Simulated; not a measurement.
# HfO2: response properties

Computed with an electronic-structure code (DFT PBE, scalar-relativistic, plane waves, PAW, unless a step's input says otherwise).

## 1. The system as given

Symmetry: Fm-3m, No. 225, cubic system. Conventional cell: a = 5.115 Å, b = 5.115 Å, c = 5.115 Å, α = 90.00°, β = 90.00°, γ = 90.00°. Hf (site symmetry m-3m) has 8 O at 2.21 Å as nearest neighbours. Around O (site symmetry -43m) lie 4 Hf at 2.21 Å.

Coordinates:

```cif
data_structure
_symmetry_space_group_name_H-M 'Fm-3m'
_symmetry_Int_Tables_number 225
_cell_length_a 5.1150
_cell_length_b 5.1150
_cell_length_c 5.1150
_cell_angle_alpha 90.000
_cell_angle_beta 90.000
_cell_angle_gamma 90.000
_cell_volume 133.82
loop_
_atom_site_label
_atom_site_type_symbol
_atom_site_symmetry_multiplicity
_atom_site_Wyckoff_symbol
_atom_site_fract_x
_atom_site_fract_y
_atom_site_fract_z
_atom_site_occupancy
Hf1 Hf 4 a 0.00000 0.00000 0.00000 1
O1 O 8 c 0.25000 0.75000 0.75000 1
```

Source of the structure: the Crystallography Open Database.

(A quick probe on a coarse mesh, which set the mesh and smearing, is not shown.)

## 3. Relaxing cell and atoms

input.yaml

```yaml
crystal:
  lattice:
    - [0.0, 2.5575, 2.5575]
    - [2.5575, 0.0, 2.5575]
    - [2.5575, 2.5575, 0.0]
  atoms:
    - { symbol: Hf, position: [0.0, 0.0, 0.0] }
    - { symbol: O, position: [0.25, 0.25, 0.25] }
    - { symbol: O, position: [0.75, 0.75, 0.75] }
basis:
  ecutwfc: 420
kpoints:
  mp_grid: { grid: [4, 4, 4] }
hamiltonian:
  xc: pbe
scf:
  occupations: { method: gaussian, width: 0.02 }
output:
  forces: true
  stress: true
  eigenvalues: true
  write_density: true
  write_potential: true
  elf: true
  volumetric_format: npy
relax:
  adjacent_minimum: "off"
  f_tol: 0.005
  max_steps: 80
  cell: { stress_tol: 0.05 }
```

Command:

```bash
$ dft run input.yaml --threads 1 --pin off --max-ram 2560MiB --backend cpu --events-out ev --progress --plain --runs-dir out
```

What time and memory should one allow on 1 thread of Intel Xeon Platinum 8375C at 2.90GHz (Ice Lake), shared host?

About 4.1 s, with a peak of 0.37 GiB.
